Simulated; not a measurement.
# Li: stress in a strained cell

Aim: deform Li (equal xx and yy strain of +1 %) and compute stress, forces and field gradients with LAPW, PAW and all-electron datasets made for the crystal.

Computed with an electronic-structure code (DFT PBE, scalar-relativistic, unless a step's input says otherwise).

### Step 1. Starting point

It takes space group P6_3/mmc (No. 194, hexagonal). The conventional cell has a = 3.111 Å, b = 3.111 Å, c = 5.093 Å, α = 90.00°, β = 90.00°, γ = 120.00°. Li (site symmetry -6m2) has 12 Li at 3.11 to 3.12 Å as nearest neighbours.

Coordinates:

```xyz
2
Lattice="3.1110 0.0000 0.0000 -1.5555 2.6942 0.0000 0.0000 0.0000 5.0930" Properties=species:S:1:pos:R:3 pbc="T T T"
Li    0.0000    1.7961    1.2732
Li    1.5555    0.8981    3.8197
```

Atoms are numbered in the order of the input: Li1, Li2.

### Step 2. The deformed structure

Space group P6_3/mmc before, P6_3/mmc after.

### Step 3. All-electron LAPW

The input, input.yaml:

```yaml
crystal:
  lattice:
    - [3.1421121731, 0.0, 0.0]
    - [-1.5710560866, 2.7211489634, 0.0]
    - [0.0, 0.0, 5.093]
  atoms:
    - { symbol: Li, position: [0.3333333333, 0.6666666667, 0.25] }
    - { symbol: Li, position: [0.6666666667, 0.3333333333, 0.75] }
kpoints:
  mp_grid: { grid: [15, 15, 8] }
  band_path:
    path:
      - [0.0, 0.0, 0.0]
      - [0.5, 0.0, 0.0]
      - [0.3333333333, 0.3333333333, 0.0]
      - [0.0, 0.0, 0.0]
      - [0.0, 0.0, 0.5]
      - [0.5, 0.0, 0.5]
      - [0.3333333333, 0.3333333333, 0.5]
      - [0.0, 0.0, 0.5]
      - [0.5, 0.0, 0.5]
    npoints: 5
scf:
  occupations: { method: fermi_dirac, width: 0.08 }
hamiltonian:
  xc: pbe
  pseudopotentials: { kind: all_electron, lapw: { basis_error: 0.0005 } }
output:
  forces: true
  stress: true
  eigenvalues: true
```

Run with:

```
$ dft run input.yaml --threads 1 --pin off --max-ram 3072MiB --backend cpu --events-out ev --progress --plain --runs-dir out
```

What it wrote (excerpt; [...] marks lines left out):

```text
LAPW: plane waves up to 4.293 Å⁻¹, error target 5.0e-4 eV per atom; small_component_spin mean_spin; Li in spheres of 1.563 Å, 3 of its electrons in bands, Dirac shells []
[...]
Pseudopotentials: kind: all_electron
Pseudopotential: Li, LAPW, valence charge 3, Koelling and Harmon's equation, gaussian nucleus
Functional definition: PBE
[...]
Crystal: 2 atoms, lattice volume = 43.546 Å³
Basis set: ecut = 70.22973370078437 eV, 55 PW (Γ), exchange–correlation at level 2
Bands: 7, of which v1, the nominal top of the filled ones, is band 3 counted from 1 (2 counted from 0)
Symmetry: 24 space group operations
Space group: P63/mmc (ITA 194), of the structure as read, at distance tolerance 3.5e-5 Å
k-points: 135 of 1800
[...]
SCF iter   1: F=—  HF=-409.375970 eV  |F-HF|=—  |Δ(HF+E_count)|=         —  Δρ=1.63e-3  dr2=1.33e-3  ethr=2.25e-5  ⟨swp⟩=4.3  Hψ=8537  notcnv=0
[...]
SCF iter   4: F=-409.374416 eV  HF=-409.374416 eV  |F-HF|=2.33e-8  |Δ(HF+E_count)|=   6.07e-6  Δρ=6.76e-6  dr2=2.84e-8  ethr=2.66e-7  ⟨swp⟩=2.0  Hψ=3289  notcnv=0
[...]
NSCF: frozen V_eff on 41 k-points
SCF converged after 4 iterations
Free energy (F): -409.374416 eV
[...]
E sigma→0 (E₀):  -409.363606 eV
Entropy (-TS):   -0.021620 eV (-10.810 meV/atom)
Fermi energy:    0.689183 eV
[...]
--- Forces (eV/Å), atoms counted from 1 ---
  atom   1  Li     0.00000000     0.00000000     0.00000000
  atom   2  Li    -0.00000000    -0.00000000     0.00000000
[...]
--- Stress (GPa, compression-positive) ---
       -0.943134      -0.000000      -0.000000
       -0.000000      -0.943134      -0.000000
       -0.000000      -0.000000      -0.774834
  P = ⅓ Tr σ = -0.8870 GPa (-8.870 kbar)
--- Band table (eV; the first three rows and the last of 135) ---
  k-point 0: bands = ["-45.9417", "-45.9278", "-2.7826", "0.7471", "3.4341", "12.4557", "12.4557"]
[...]
```

It took 3.4 s on 1 thread of Intel Xeon Platinum 8375C at 2.90GHz (Ice Lake), shared host; peak memory 0.24 GiB.

In short: pressure -0.89 GPa; no gap.

### Step 4. Frozen-core PAW

The input, input.yaml:

```yaml
crystal:
  lattice:
    - [3.1421121731, 0.0, 0.0]
    - [-1.5710560866, 2.7211489634, 0.0]
    - [0.0, 0.0, 5.093]
  atoms:
    - { symbol: Li, position: [0.3333333333, 0.6666666667, 0.25] }
    - { symbol: Li, position: [0.6666666667, 0.3333333333, 0.75] }
kpoints:
  mp_grid: { grid: [15, 15, 8] }
scf:
  occupations: { method: fermi_dirac, width: 0.08 }
hamiltonian:
  xc: pbe
  pseudopotentials: { kind: paw }
output:
  forces: true
  stress: true
  eigenvalues: true
  efg: { contact_densities: true }
```

Run with:

```
$ dft run input.yaml --threads 1 --pin off --max-ram 3072MiB --backend cpu --events-out ev --progress --plain --runs-dir out
```

What it wrote (excerpt; [...] marks lines left out):

```text
[...]
Pseudopotentials: kind: paw
Pseudopotential: Li, paw, valence charge 3, recommended cutoff 420 eV (normal)
Functional definition: PBE
[...]
Crystal: 2 atoms, lattice volume = 43.546 Å³
Basis set: ecut = 420 eV, 845 PW (Γ), exchange–correlation on 48×48×72 points (8 copies of the dense FFT grid, shifted against one another)
Bands: 7, of which v1, the nominal top of the filled ones, is band 3 counted from 1 (2 counted from 0)
Symmetry: 24 space group operations
Space group: P63/mmc (ITA 194), of the structure as read, at distance tolerance 3.5e-5 Å
k-points: 135 of 1800
[...]
SCF iter   1: F=—  HF=-409.376522 eV  |F-HF|=—  |Δ(HF+E_count)|=         —  Δρ=2.09e-4  dr2=2.22e-5  ethr=1.77e-3  ⟨swp⟩=4.0  Hψ=6419  notcnv=0
[...]
Entropy (-TS):   -0.021617 eV (-10.808 meV/atom)
Fermi energy:    0.796283 eV
[...]
--- Forces (eV/Å), atoms counted from 1 ---
  atom   1  Li    -0.00000000    -0.00000000     0.00000000
  atom   2  Li     0.00000000     0.00000000     0.00000000
[...]
--- Stress (GPa, compression-positive) ---
       -0.949709      -0.000000      -0.000000
       -0.000000      -0.949709      -0.000000
       -0.000000      -0.000000      -0.780800
  P = ⅓ Tr σ = -0.8934 GPa (-8.934 kbar)
--- PAW observables at the nuclei: V_zz in 10²¹ V/m², potentials from the cell's mean, atoms counted from 1 ---
  atom   1  Li V_zz =    +0.002428   η = 0.0000   by run symmetry: allowed
            electrostatic potential = -161.031509 V   contact ρ = 94.713837 e/Å³
  atom   2  Li V_zz =    +0.002428   η = 0.0000   by run symmetry: allowed
            electrostatic potential = -161.031509 V   contact ρ = 94.713837 e/Å³
--- Band table (eV; the first three rows and the last of 135) ---
  k-point 0: bands = ["-45.8367", "-45.8228", "-2.6772", "0.8542", "3.5414", "12.5616", "12.5616"]
[...]
```

Run time: 3.5 s. Hardware: 1 thread of Intel Xeon Platinum 8375C at 2.90GHz (Ice Lake), shared host; peak memory 0.35 GiB.

In short: pressure -0.89 GPa; no gap.

### Step 5. Datasets made for this crystal

input.yaml, as its differences from that of step 4:

```diff
@@ -14,3 +14,3 @@
   xc: pbe
-  pseudopotentials: { kind: paw }
+  pseudopotentials: { kind: all_electron, datasets: crystal }
 output:
```

Run with:

```
$ dft run input.yaml --threads 1 --pin off --max-ram 3072MiB --backend cpu --events-out ev --progress --plain --runs-dir out
```

What it wrote (excerpt; [...] marks lines left out):

```text
[...]
Pseudopotentials: kind: all_electron
Pseudopotential: Li, paw, valence charge 1, recommended cutoff 100 eV (normal), Koelling and Harmon's equation, gaussian nucleus
Functional definition: PBE
[...]
Crystal: 2 atoms, lattice volume = 43.546 Å³
Basis set: ecut = 100 eV, 99 PW (Γ), exchange–correlation on 24×24×36 points (8 copies of the dense FFT grid, shifted against one another)
Bands: 5, of which v1, the nominal top of the filled ones, is band 1 counted from 1 (0 counted from 0)
Symmetry: 24 space group operations
Space group: P63/mmc (ITA 194), of the structure as read, at distance tolerance 3.5e-5 Å
k-points: 135 of 1800
[...]
SCF iter   1: F=—  HF=-409.357294 eV  |F-HF|=—  |Δ(HF+E_count)|=         —  Δρ=2.45e-3  dr2=3.18e-3  ethr=1.53e-4  ⟨swp⟩=4.5  Hψ=5178  notcnv=0
[...]
Fermi energy:    0.689141 eV
[...]
  The terms above E_closure are by the made datasets' own strengths, without shells solved beside the bands.
--- Forces (eV/Å), atoms counted from 1 ---
  atom   1  Li    -0.00000000    -0.00000000     0.00000000
  atom   2  Li     0.00000000     0.00000000     0.00000000
[...]
--- Stress (GPa, compression-positive) ---
       -0.945056      -0.000000       0.000000
        0.000000      -0.945056      -0.000000
        0.000000      -0.000000      -0.776335
  P = ⅓ Tr σ = -0.8888 GPa (-8.888 kbar)
--- PAW observables at the nuclei: V_zz in 10²¹ V/m², potentials from the cell's mean, atoms counted from 1 ---
  atom   1  Li V_zz =    +0.002893   η = 0.0000   by run symmetry: allowed
            electrostatic potential = -161.035237 V   contact ρ = 94.718721 e/Å³
  atom   2  Li V_zz =    +0.002893   η = 0.0000   by run symmetry: allowed
            electrostatic potential = -161.035237 V   contact ρ = 94.718721 e/Å³
--- Band table (eV; the first three rows and the last of 135) ---
  k-point 0: bands = ["-2.7826", "0.7469", "3.4341"]
[...]
```

It took 2.6 s on 1 thread of Intel Xeon Platinum 8375C at 2.90GHz (Ice Lake), shared host; peak memory 0.3 GiB.

Read from it: pressure -0.89 GPa; no gap.

### Step 6. Side by side

Stress (GPa, compression positive):

| method | xx | yy | zz | yz | xz | xy |
| --- | --- | --- | --- | --- | --- | --- |
| LAPW | -0.94 | -0.94 | -0.77 | 0.00 | 0.00 | 0.00 |
| PAW | -0.95 | -0.95 | -0.78 | 0.00 | 0.00 | 0.00 |
| crystal datasets | -0.95 | -0.95 | -0.78 | 0.00 | 0.00 | 0.00 |

| method | pressure (GPa) | SCF cycles, all passes |
| --- | --- | --- |
| LAPW | -0.89 | 4 |
| PAW | -0.89 | 6 |
| crystal datasets | -0.89 | 5 |

### Step 7. Results

| quantity | value |
| --- | --- |
| pressure | LAPW -0.89, PAW -0.89, crystal datasets -0.89 GPa |
| largest shear or deviatoric stress (LAPW) | 0.11 GPa |

In words: The largest part of the stress beyond the pressure is 0.11 GPa in size, in the zz component; the atoms are carried along and not relaxed. No run of the undeformed cell stands beside it, so the pressure holds what the given cell had before the change. PAW: stress within 0.01 GPa of LAPW. Crystal datasets: stress within 0.01 GPa of LAPW.
